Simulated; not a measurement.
# TlNiF3: a scan of the volume, part 4 of 4

This session on TlNiF3 sets out to follow energy and moments against volume.

DFT PBE+U, scalar-relativistic, plane waves, PAW.

### 8 V/V0 = 1.1, start: ferromagnetic

Input file input.yaml:

```yaml
crystal:
  lattice:
    - [4.2192978961, 0.0, 0.0]
    - [0.0, 4.2192978961, 0.0]
    - [0.0, 0.0, 4.2192978961]
  atoms:
    - { symbol: Tl, position: [0.5, 0.5, 0.5] }
    - { symbol: Ni, position: [0.0, 0.0, 0.0], spin: 2.0 }
    - { symbol: F, position: [0.5, 0.0, 0.0] }
    - { symbol: F, position: [0.0, 0.5, 0.0] }
    - { symbol: F, position: [0.0, 0.0, 0.5] }
basis:
  ecutwfc: 420
kpoints:
  mp_grid: { grid: [6, 6, 6] }
hamiltonian:
  xc: pbe
  hubbard: { sites: [{ species: Ni, l: d, u_eff: 6.2 }] }
scf:
  occupations: { method: gaussian, width: 0.02 }
output:
  forces: true
  stress: true
  eigenvalues: true
  populations: true
magnetization:
  spin_polarized: true
```

Launch:

```console
> dft run input.yaml --threads 1 --pin off --max-ram 2560MiB --backend cpu --events-out ev --progress --plain --runs-dir out
```

Standard output:

```text
Warning: RAYON_NUM_THREADS=1 ignored (pool sized by the plan → 1); use --threads N
Tl: projections on atomic orbitals take those of the free atom [Xe 4f14] 5d10 6s2 6p1, of charge +0.00 (hamiltonian.pseudopotentials.projection_atoms); the dataset's partial waves leave at most 3.0e-5 of an orbital's norm unspanned inside its sphere
Ni: projections on atomic orbitals take those of the free atom [Ne] 3s2 3p6 3d8 4s2, of charge +0.00 (hamiltonian.pseudopotentials.projection_atoms); the dataset's partial waves leave at most 1.6e-6 of an orbital's norm unspanned inside its sphere
F: projections on atomic orbitals take those of the free atom [He] 2s2 2p5, of charge +0.00 (hamiltonian.pseudopotentials.projection_atoms); the dataset's partial waves leave at most 1.6e-8 of an orbital's norm unspanned inside its sphere
Engine: dft, aarch64-unknown-linux-gnu
Pseudopotentials: kind: paw
Pseudopotential: Tl, paw, valence charge 13, recommended cutoff 420 eV (normal), Tl.paw
Pseudopotential: Ni, paw, valence charge 18, recommended cutoff 420 eV (normal), Ni.paw
Pseudopotential: F, paw, valence charge 7, recommended cutoff 420 eV (normal), F.paw
Functional definition: PBE
  parameter kappa = 0.804
  parameter beta = 0.06672455060314922
  exchange = pbe_x(kappa = kappa, mu = beta*pi^2/3)
  correlation = pbe_c(beta = beta)
Crystal: 5 atoms, lattice volume = 75.114 Å³
Basis set: ecut = 420 eV, 1419 PW (Γ), exchange–correlation on 60×60×60 points (8 copies of the dense FFT grid, shifted against one another)
Bands: 33, of which v1, the nominal top of the filled ones, is band 26 counted from 1 (25 counted from 0)
Symmetry: 48 space group operations
Space group: Pm-3m (ITA 221), of the structure as read, at distance tolerance 4.2e-5 Å
Magnetic group: BNS 221.92 (UNI 1594), of the structure as read, at distance tolerance 4.2e-5 Å
k-points: 20 of 216
Non-local potential: Tl, projectors of the file, l = 0: 2, l = 1: 2, l = 2: 2, l = 3: 1
Non-local potential: Ni, projectors of the file, l = 0: 3, l = 1: 2, l = 2: 3, l = 3: 1
Non-local potential: F, projectors of the file, l = 0: 2, l = 1: 2, l = 2: 1
PAW form: soft (Blöchl's): semilocal exchange-correlation on the pseudo side does not see the compensation charge
PAW one-centre angular grid: Tl, 590 points (default); XC on 64 Gauss nodes
PAW one-centre angular grid: Ni, 590 points (default); XC on 64 Gauss nodes
PAW one-centre angular grid: F, 110 points (default); XC on 64 Gauss nodes
Initial density: superposition of atomic densities (chi_scale 0.1, normalization cell, long waves kept (reshape's long-wave potential 0.07 eV rms))
Starting moments: Σ|m| = 2 μB on 1 of 5 sites
Initial wavefunctions: pseudopotential atomic-orbital guess
Functional: x = pbe(κ = 0.804, μ = 0.2195149727645171), c = pbe(β = 0.06672455060314922)
SCF iter   1: F=—  HF=-19724.865802 eV  |F-HF|=—  |Δ(HF+E_count)|=         —  Δρ=3.00e-1 (↑1.34e-1 ↓3.00e-1)  dr2=1.07e2  dr2_m=7.39e0  M=0.470 μB ∫|m|=0.485 μB  β_m=0.30  ethr=3.10e-3  ⟨swp⟩=6.6  Hψ=5400  notcnv=0
preconditioner: auto → Kerker (q_TF=auto, 2.566 Å⁻¹)  [metal: Δε(μ)=0.016 eV  Ē_g=15.089 eV  σ=0.020 eV  W_gap=0.43  n_scr=18 (ndim 8)  ℏωp=28.4 eV  f_vac=0.001  D(μ)=11.72/eV (n_scr^D=178)]
spin=Collinear: Kerker preconditioning applied to the charge; magnetization (m = ρ↑ − ρ↓) channel mixes plain (no charge-response kernel on spin).
SCF iter   2: F=—  HF=-19706.729897 eV  |F-HF|=—  |Δ(HF+E_count)|=    1.81e1  Δρ=5.22e-2 (↑3.17e-2 ↓5.22e-2)  dr2=3.12e0  dr2_m=2.96e-1  M=1.843 μB ∫|m|=1.845 μB  β_m=1.00  ethr=3.10e-3  ⟨swp⟩=4.0  Hψ=3568  notcnv=0  defer=90
preconditioner: auto → Resta (q_TF=auto, 2.566 Å⁻¹)  ε∞=4.9  [insulator: Δε(μ)=0.028 eV  Ē_g=14.479 eV  σ=0.020 eV  W_gap=0.53  n_scr=18 (ndim 8)  ℏωp=28.4 eV  f_vac=0.001  D(μ)=1.73/eV (n_scr^D=6)  ε∞_Penn≈4.9]
spin=Collinear: Resta preconditioning applied to the charge; magnetization (m = ρ↑ − ρ↓) channel mixes plain (no charge-response kernel on spin).
SCF iter   3: F=—  HF=-19706.443555 eV  |F-HF|=—  |Δ(HF+E_count)|=   2.86e-1  Δρ=4.08e-2 (↑2.47e-2 ↓4.08e-2)  dr2=1.41e0  dr2_m=2.09e-1  M=2.000 μB ∫|m|=2.031 μB  β_m=1.00  ethr=3.10e-3  ⟨swp⟩=2.1  Hψ=2828  notcnv=0  defer=86
SCF iter   4: F=—  HF=-19706.989642 eV  |F-HF|=—  |Δ(HF+E_count)|=   5.46e-1  Δρ=1.29e-2 (↑1.29e-2 ↓8.42e-3)  dr2=2.16e-1  dr2_m=2.14e-2  M=2.000 μB ∫|m|=2.035 μB  β_m=1.00  ethr=2.71e-3  ⟨swp⟩=2.8  Hψ=2915  notcnv=0  defer=84
SCF iter   5: F=—  HF=-19707.658530 eV  |F-HF|=—  |Δ(HF+E_count)|=   6.69e-1  Δρ=1.36e-2 (↑4.16e-3 ↓1.36e-2)  dr2=1.74e-1  dr2_m=2.45e-2  M=2.000 μB ∫|m|=2.038 μB  β_m=1.00  ethr=4.16e-4  ⟨swp⟩=2.5  Hψ=2524  notcnv=0  defer=84
SCF iter   6: F=—  HF=-19708.044256 eV  |F-HF|=—  |Δ(HF+E_count)|=   3.86e-1  Δρ=6.64e-3 (↑4.16e-3 ↓6.64e-3)  dr2=9.38e-2  dr2_m=2.01e-3  M=2.000 μB ∫|m|=2.034 μB  β_m=1.00  ethr=3.35e-4  ⟨swp⟩=2.0  Hψ=1795  notcnv=0  defer=84
SCF iter   7: F=—  HF=-19708.246847 eV  |F-HF|=—  |Δ(HF+E_count)|=   2.03e-1  Δρ=3.66e-3 (↑3.66e-3 ↓3.01e-3)  dr2=1.47e-2  dr2_m=1.01e-4  M=2.000 μB ∫|m|=2.030 μB  β_m=0.30  ethr=1.80e-4  ⟨swp⟩=2.9  Hψ=2213  notcnv=0  defer=84
Mixer restart at iter 7: flushing history
spin-set hold released at iteration 7 (site moments contracting): the magnetisation degrees of freedom join the quasi-Newton model from the next iteration; the mixer history was flushed
SCF iter   8: F=—  HF=-19708.374550 eV  |F-HF|=—  |Δ(HF+E_count)|=   1.28e-1  Δρ=2.04e-3 (↑2.04e-3 ↓1.51e-3)  dr2=6.76e-3  dr2_m=9.99e-4  M=2.000 μB ∫|m|=2.030 μB  β_m=0.65  ethr=2.82e-5  ⟨swp⟩=2.2  Hψ=2745  notcnv=0  defer=84
SCF iter   9: F=—  HF=-19708.525365 eV  |F-HF|=—  |Δ(HF+E_count)|=   1.51e-1  Δρ=4.24e-3 (↑4.24e-3 ↓2.90e-3)  dr2=1.74e-2  dr2_m=3.63e-4  M=2.000 μB ∫|m|=2.027 μB  β_m=0.56  ethr=1.30e-5  ⟨swp⟩=2.9  Hψ=2577  notcnv=0  defer=84
SCF iter  10: F=—  HF=-19708.519202 eV  |F-HF|=—  |Δ(HF+E_count)|=   6.16e-3  Δρ=7.47e-4 (↑6.82e-4 ↓7.47e-4)  dr2=9.26e-4  dr2_m=2.43e-4  M=2.000 μB ∫|m|=2.027 μB  β_m=0.71  ethr=1.30e-5  ⟨swp⟩=2.5  Hψ=2933  notcnv=0  defer=84
SCF iter  11: F=—  HF=-19708.519079 eV  |F-HF|=—  |Δ(HF+E_count)|=   1.24e-4  Δρ=2.88e-4 (↑2.29e-4 ↓2.88e-4)  dr2=1.95e-4  dr2_m=1.02e-5  M=2.000 μB ∫|m|=2.026 μB  β_m=0.79  ethr=1.78e-6  ⟨swp⟩=2.3  Hψ=1742  notcnv=0  defer=84
SCF iter  12: F=—  HF=-19708.519027 eV  |F-HF|=—  |Δ(HF+E_count)|=   5.13e-5  Δρ=1.28e-4 (↑1.28e-4 ↓1.08e-4)  dr2=3.92e-5  dr2_m=5.61e-7  M=2.000 μB ∫|m|=2.025 μB  β_m=0.75  ethr=3.75e-7  ⟨swp⟩=2.1  Hψ=2046  notcnv=0  defer=84
SCF iter  13: F=—  HF=-19708.519015 eV  |F-HF|=—  |Δ(HF+E_count)|=   1.25e-5  Δρ=6.32e-5 (↑2.62e-5 ↓6.32e-5)  dr2=2.95e-6  dr2_m=8.83e-7  M=2.000 μB ∫|m|=2.025 μB  β_m=0.87  ethr=7.53e-8  ⟨swp⟩=2.0  Hψ=2139  notcnv=0  defer=84
SCF iter  14: F=-19708.519015 eV  HF=-19708.519015 eV  |F-HF|=7.12e-8  |Δ(HF+E_count)|=   4.45e-7  Δρ=6.42e-6 (↑6.42e-6 ↓6.09e-6)  dr2=8.88e-8  dr2_m=3.95e-9  M=2.000 μB ∫|m|=2.025 μB  ethr=1.92e-10  ⟨swp⟩=9.1  Hψ=6803  notcnv=0
SCF 1 converged in 14 iterations: F = -19708.519015 eV  dr2 = 8.88e-8
Symmetry: 8 space group operations
k-points: 44 of 216
Initial density: read from a saved state, or passed on in memory by an earlier SCF of this step, an earlier step, the calling program or the single point that the run made first
Starting moments: Σ|m| = 2 μB on 1 of 5 sites; this step starts from the density that it was given
Initial wavefunctions: those read from a saved state, or passed on in memory by an earlier step or the calling program
iter 1 solved again at ethr=1.71e-10 eV; its pass at ethr=1.92e-6 eV (dr2=8.88e-8 eV) is discarded
SCF iter   1: F=—  HF=-19708.519015 eV  |F-HF|=—  |Δ(HF+E_count)|=         —  Δρ=6.42e-6 (↑6.42e-6 ↓6.09e-6)  dr2=8.88e-8  dr2_m=3.95e-9  M=2.000 μB ∫|m|=2.025 μB  ethr=1.71e-10  ⟨swp⟩=1.0  Hψ=13893  notcnv=0
preconditioner: auto → Resta (q_TF=auto, 2.566 Å⁻¹)  ε∞=4.6  [insulator: Δε(μ)=3.323 eV  Ē_g=14.885 eV  σ=0.020 eV  W_gap=1.00  n_scr=18 (ndim 8)  ℏωp=28.4 eV  f_vac=0.037  D(μ)=0.00/eV (n_scr^D=0)  ε∞_Penn≈4.6]
spin=Collinear: Resta preconditioning applied to the charge; magnetization (m = ρ↑ − ρ↓) channel mixes plain (no charge-response kernel on spin).
SCF iter   2: F=—  HF=-19708.517796 eV  |F-HF|=—  |Δ(HF+E_count)|=   1.22e-3  Δρ=2.59e-4 (↑6.57e-5 ↓2.59e-4)  dr2=1.62e-5  dr2_m=7.43e-6  M=2.000 μB ∫|m|=2.025 μB  ethr=1.92e-6  ⟨swp⟩=1.0  Hψ=11752  notcnv=0
SCF iter   3: F=—  HF=-19708.519016 eV  |F-HF|=—  |Δ(HF+E_count)|=   1.22e-3  Δρ=3.45e-5 (↑3.45e-5 ↓3.35e-5)  dr2=2.21e-6  dr2_m=4.97e-9  M=2.000 μB ∫|m|=2.025 μB  ethr=2.65e-7  ⟨swp⟩=1.0  Hψ=6246  notcnv=0
SCF iter   4: F=-19708.519015 eV  HF=-19708.519015 eV  |F-HF|=7.81e-9  |Δ(HF+E_count)|=   5.74e-7  Δρ=2.93e-6 (↑2.44e-6 ↓2.93e-6)  dr2=8.83e-9  dr2_m=1.89e-10  M=2.000 μB ∫|m|=2.025 μB  ethr=1.92e-10  ⟨swp⟩=1.2  Hψ=6198  notcnv=0
SCF 2 converged in 4 iterations: F = -19708.519015 eV  dr2 = 8.83e-9
an SCF along what the orbitals of the run's state read of its open shells (or to have them read: on a GPU, or by another smearing), with 40 of the crystal's symmetry operations given up (44 k-points in place of 20), reached no lower state that the run goes on to. This is no proof of a minimum
SCF converged after 14 iterations
Magnetization: 2.0000 μB (27.0000 up, 25.0000 down)
Absolute magnetization: 2.0240 μB (∫|ρ↑−ρ↓|, with the PAW one-centre terms)
Spin contamination: 0.0013 ħ² per cell (⟨S²⟩ above its minimum at these occupations)
Per-site moments (μB) at R_I (Å): [(-0.0005443899672548741, 1.2306913385986078), (1.8001657253198762, 0.8702301910706249), (0.040202493506704726, 0.8702301910706249), (0.04020249350670515, 0.8702301910706249), (0.040202493506704906, 0.8702301910706249)]
Free energy (F): -19708.519015 eV
Harris-Foulkes:  -19708.519015 eV  (|F-HF|=7.12e-8)
Internal energy: -19708.519015 eV  (E = F + TS)
E sigma→0 (E₀):  -19708.519015 eV
Fermi energy:    7.112270 eV
--- Per-component energies (eV) ---
  E_band       = -604.440933
  E_kinetic    = 1219.026347
  E_local      = -7497.065162  (includes V_loc(G=0)·N_el)
  E_nonlocal   = 1180.837304
  E_hartree    = 3031.095615
  E_xc         = -550.919359
  E_vxc        = -552.231776  (∫ρ·V_xc dr)
  E_hubbard    = 0.463865  (on-site DFT+U / exact-exchange correction)
  E_vhub       = -24.317442  (the Hubbard potential's part of the band-sum identity)
  E_paw        = -12394.203741  (= ΣΔE_a)
  E_vpaw       = -992.901836  (= ΣTr[D̂ρ^β])
  E_aug_tail   = 0.006658  (compensation charges beyond the density's cutoff)
  E_ewald      = -4697.760542
  E_smearing   = -0.000000  (= −TS)
  E_closure    = -0.000000  (closes the sum)
  Σ components = -19708.519015   (vs F -19708.519015, Δ=0.00e0)
--- Forces (eV/Å), atoms counted from 1 ---
  atom   1  Tl     0.00000000     0.00000000     0.00000000
  atom   2  Ni    -0.00000000    -0.00000000    -0.00000000
  atom   3  F     -0.00000000    -0.00000000    -0.00000000
  atom   4  F      0.00000000     0.00000000    -0.00000000
  atom   5  F      0.00000000     0.00000000     0.00000000
  max |Σ_I F_I| component: 7.69e-29 eV/Å
--- Stress (GPa, compression-positive) ---
       -2.076853      -0.000000       0.000000
        0.000000      -2.076853       0.000000
        0.000000       0.000000      -2.076853
  P = ⅓ Tr σ = -2.0769 GPa (-20.769 kbar)
--- Band table (eV; the first three rows and the last of 40) ---
  k-point 0 ↑: bands = ["-98.9637", "-59.3193", "-59.3193", "-59.3193", "-15.9535", "-15.5377", "-15.5377", "-2.9213", "-2.9213", "-2.8545", "-2.8545", "-2.8545", "-0.2973", "-0.2973", "0.4861", "0.4861", "0.4861", "1.4553", "1.4553", "1.4553", "2.6810", "3.3765", "3.3765", "3.3765", "3.3939", "3.3939", "3.3939", "10.8261", "13.8600", "13.8600", "13.8600", "17.0932", "17.0932"]
  k-point 1 ↑: bands = ["-98.9638", "-59.3193", "-59.3193", "-59.3193", "-15.9206", "-15.5440", "-15.5360", "-2.9337", "-2.9013", "-2.8731", "-2.8731", "-2.8527", "-0.6891", "-0.2973", "0.4103", "0.4103", "0.4848", "1.5553", "1.5553", "1.5963", "2.4156", "3.3903", "3.3909", "3.3909", "3.4243", "3.4243", "4.0171", "10.8445", "13.1243", "13.7897", "13.7897", "17.3360", "18.2337"]
  k-point 2 ↑: bands = ["-98.9638", "-59.3194", "-59.3193", "-59.3193", "-15.8470", "-15.5636", "-15.5326", "-2.9585", "-2.9095", "-2.9095", "-2.8614", "-2.8491", "-1.2562", "-0.2973", "0.2866", "0.2866", "0.4823", "1.3654", "1.7289", "1.7289", "2.6689", "3.3836", "3.4223", "3.4223", "3.4832", "3.4832", "4.9000", "10.1599", "13.1604", "13.6436", "13.6436", "17.9118", "18.0949"]
  k-point 19 ↓: bands = ["-96.6183", "-57.0261", "-57.0261", "-57.0261", "-15.4899", "-15.4899", "-15.4899", "-2.8652", "-2.8652", "-2.8652", "-2.8050", "-2.8050", "0.0807", "0.5906", "0.5906", "0.5906", "2.3216", "2.3216", "3.2631", "3.2631", "3.2631", "3.8585", "3.9161", "3.9161", "3.9161", "9.9785", "9.9785", "12.4439", "12.4439", "12.4439", "15.1555", "15.1555", "15.1555"]
Occupation matrices written to <dir>
--- Löwdin populations: 5 sites ---
  site symbol       q [e]    m [muB]
     0     Tl     12.5475    -0.0011
     1     Ni     16.5451     1.8443
     2      F      7.5921     0.0502
     3      F      7.5921     0.0502
     4      F      7.5921     0.0502
  spilling = 0.002520 (of n_electrons = 52.000000)
```

Wall time 46 s (1 thread of Arm Neoverse V1, shared host); peak memory 0.81 GiB.

This run gives -3941.7038 eV/atom at zero smearing, pressure -2.08 GPa and a gap of 3.32 eV on the mesh. Site moments in spheres: Ni +1.80 μB; cell moment 2.00 μB.

### 9 V/V0 = 1.18, start: ferromagnetic

Changes to input.yaml since step 8:

```diff
@@ -2,5 +2,5 @@
   lattice:
-    - [4.2192978961, 0.0, 0.0]
-    - [0.0, 4.2192978961, 0.0]
-    - [0.0, 0.0, 4.2192978961]
+    - [4.3191998208, 0.0, 0.0]
+    - [0.0, 4.3191998208, 0.0]
+    - [0.0, 0.0, 4.3191998208]
   atoms:
```

Launch:

```console
> dft run input.yaml --threads 1 --pin off --max-ram 2560MiB --backend cpu --events-out ev --progress --plain --runs-dir out
```

Standard output:

```text
[... 67 lines left out ...]
SCF converged after 15 iterations
Magnetization: 2.0000 μB (27.0000 up, 25.0000 down)
Absolute magnetization: 2.0240 μB (∫|ρ↑−ρ↓|, with the PAW one-centre terms)
Spin contamination: 0.0014 ħ² per cell (⟨S²⟩ above its minimum at these occupations)
Per-site moments (μB) at R_I (Å): [(-0.0005337725825658896, 1.259830886567303), (1.8135167745038998, 0.89083496304), (0.03711459408161811, 0.89083496304), (0.03711459408161879, 0.89083496304), (0.03711459408161818, 0.89083496304)]
Free energy (F): -19708.380043 eV
Harris-Foulkes:  -19708.380043 eV  (|F-HF|=1.67e-9)
Internal energy: -19708.380043 eV  (E = F + TS)
E sigma→0 (E₀):  -19708.380043 eV
Fermi energy:    6.078989 eV
--- Per-component energies (eV) ---
  E_band       = -647.119184
  E_kinetic    = 1216.088855
  E_local      = -7668.974054  (includes V_loc(G=0)·N_el)
  E_nonlocal   = 1180.387940
  E_hartree    = 3096.646652
  E_xc         = -549.797085
  E_vxc        = -550.650591  (∫ρ·V_xc dr)
  E_hubbard    = 0.433980  (on-site DFT+U / exact-exchange correction)
  E_vhub       = -24.350383  (the Hubbard potential's part of the band-sum identity)
  E_paw        = -12394.070192  (= ΣΔE_a)
  E_vpaw       = -992.925845  (= ΣTr[D̂ρ^β])
  E_aug_tail   = 0.006473  (compensation charges beyond the density's cutoff)
  E_ewald      = -4589.102610
  E_smearing   = -0.000000  (= −TS)
  E_closure    = 0.000000  (closes the sum)
  Σ components = -19708.380043   (vs F -19708.380043, Δ=0.00e0)
--- Forces (eV/Å), atoms counted from 1 ---
  atom   1  Tl     0.00000000    -0.00000000     0.00000000
  atom   2  Ni    -0.00000000    -0.00000000    -0.00000000
  atom   3  F     -0.00000000    -0.00000000     0.00000000
  atom   4  F      0.00000000    -0.00000000     0.00000000
  atom   5  F      0.00000000     0.00000000    -0.00000000
  max |Σ_I F_I| component: 6.65e-29 eV/Å
--- Stress (GPa, compression-positive) ---
       -5.808429       0.000000      -0.000000
       -0.000000      -5.808429       0.000000
        0.000000       0.000000      -5.808429
  P = ⅓ Tr σ = -5.8084 GPa (-58.084 kbar)
--- Band table (eV; the first three rows and the last of 40) ---
  k-point 0 ↑: bands = ["-100.0303", "-60.3812", "-60.3812", "-60.3812", "-16.4875", "-16.1422", "-16.1422", "-3.8383", "-3.8383", "-3.7837", "-3.7837", "-3.7837", "-1.3939", "-1.3939", "-0.5393", "-0.5393", "-0.5393", "0.9370", "0.9370", "0.9370", "1.8238", "2.7142", "2.7142", "2.7142", "2.7489", "2.7489", "2.7489", "9.4098", "12.6411", "12.6411", "12.6411", "16.0001", "16.0001"]
  k-point 1 ↑: bands = ["-100.0303", "-60.3812", "-60.3812", "-60.3812", "-16.4603", "-16.1477", "-16.1409", "-3.8469", "-3.8225", "-3.7967", "-3.7967", "-3.7824", "-1.6671", "-1.3939", "-0.5873", "-0.5873", "-0.5401", "0.9903", "1.0148", "1.0148", "1.6480", "2.7213", "2.7213", "2.7421", "2.7681", "2.7681", "3.2142", "9.4771", "11.9477", "12.5856", "12.5856", "16.2293", "17.0579"]
  k-point 2 ↑: bands = ["-100.0303", "-60.3813", "-60.3812", "-60.3812", "-16.3995", "-16.1646", "-16.1384", "-3.8639", "-3.8224", "-3.8224", "-3.7908", "-3.7798", "-2.1108", "-1.3939", "-0.6732", "-0.6732", "-0.5417", "0.7676", "1.1630", "1.1630", "1.8377", "2.7290", "2.7290", "2.7296", "2.8118", "2.8118", "3.9721", "9.0366", "11.8378", "12.4699", "12.4699", "16.5271", "16.7723"]
  k-point 19 ↓: bands = ["-97.6829", "-58.0852", "-58.0852", "-58.0852", "-16.0984", "-16.0984", "-16.0984", "-3.7944", "-3.7944", "-3.7944", "-3.7459", "-3.7459", "-0.3916", "-0.1330", "-0.1330", "-0.1330", "1.7390", "1.7390", "2.4209", "2.4209", "2.4209", "2.8856", "3.2144", "3.2144", "3.2144", "8.8092", "8.8092", "11.3348", "11.3348", "11.3348", "13.8746", "13.9330", "13.9330"]
Occupation matrices written to <dir>
--- Löwdin populations: 5 sites ---
  site symbol       q [e]    m [muB]
     0     Tl     12.5198    -0.0009
     1     Ni     16.5392     1.8571
     2      F      7.6021     0.0457
     3      F      7.6021     0.0457
     4      F      7.6021     0.0457
  spilling = 0.002593 (of n_electrons = 52.000000)
```

It took 49 s on 1 thread of Arm Neoverse V1, shared host; peak memory 0.81 GiB.

Read-out: -3941.6760 eV/atom at zero smearing, pressure -5.81 GPa and a gap of 3.32 eV on the mesh. Site moments in spheres: Ni +1.81 μB; cell moment 2.00 μB.

### 10 What the volume changes

The cell is scaled evenly at fixed fractional positions; V0 is the volume of the base cell. Start: ferromagnetic. Site moments are spin moments in atom-centred spheres that scale with the neighbour distance.

| V/V0 | energy above the lowest (meV/atom) | pressure (GPa) | cell moment (μB) | site moments (μB) |
| --- | --- | --- | --- | --- |
| 0.80 | 360 | 42.0 | 2.00 | Ni +1.73, F +0.06 (×3) |
| 0.86 | 188 | 26.5 | 2.00 | Ni +1.75, F +0.05 (×3) |
| 0.92 | 81.9 | 15.5 | 2.00 | Ni +1.76, F +0.05 (×3) |
| 0.96 | 38.8 | 10.0 | 2.00 | Ni +1.77 |
| 1.00 | 12.7 | 5.6 | 2.00 | Ni +1.78 |
| 1.04 | 0.00 | 2.0 | 2.00 | Ni +1.79 |
| 1.10 | 0.78 | -2.1 | 2.00 | Ni +1.80 |
| 1.18 | 28.6 | -5.8 | 2.00 | Ni +1.81 |

### 11 Results

What follows sums up all 4 parts.

| quantity | value |
| --- | --- |
| lowest point, start “ferromagnetic” | V/V0 = 1.04 |

What this shows: For the start “ferromagnetic” the lowest point lies at V/V0 = 1.04. The pressure passes through zero near V/V0 = 1.069, about 14.61 Å³/atom. The largest site moment goes from 1.73 μB at the smallest volume to 1.81 μB at the largest. The magnetic state reached may not be the lowest one. These runs have no spin-orbit coupling; with Tl it would split and shift bands.
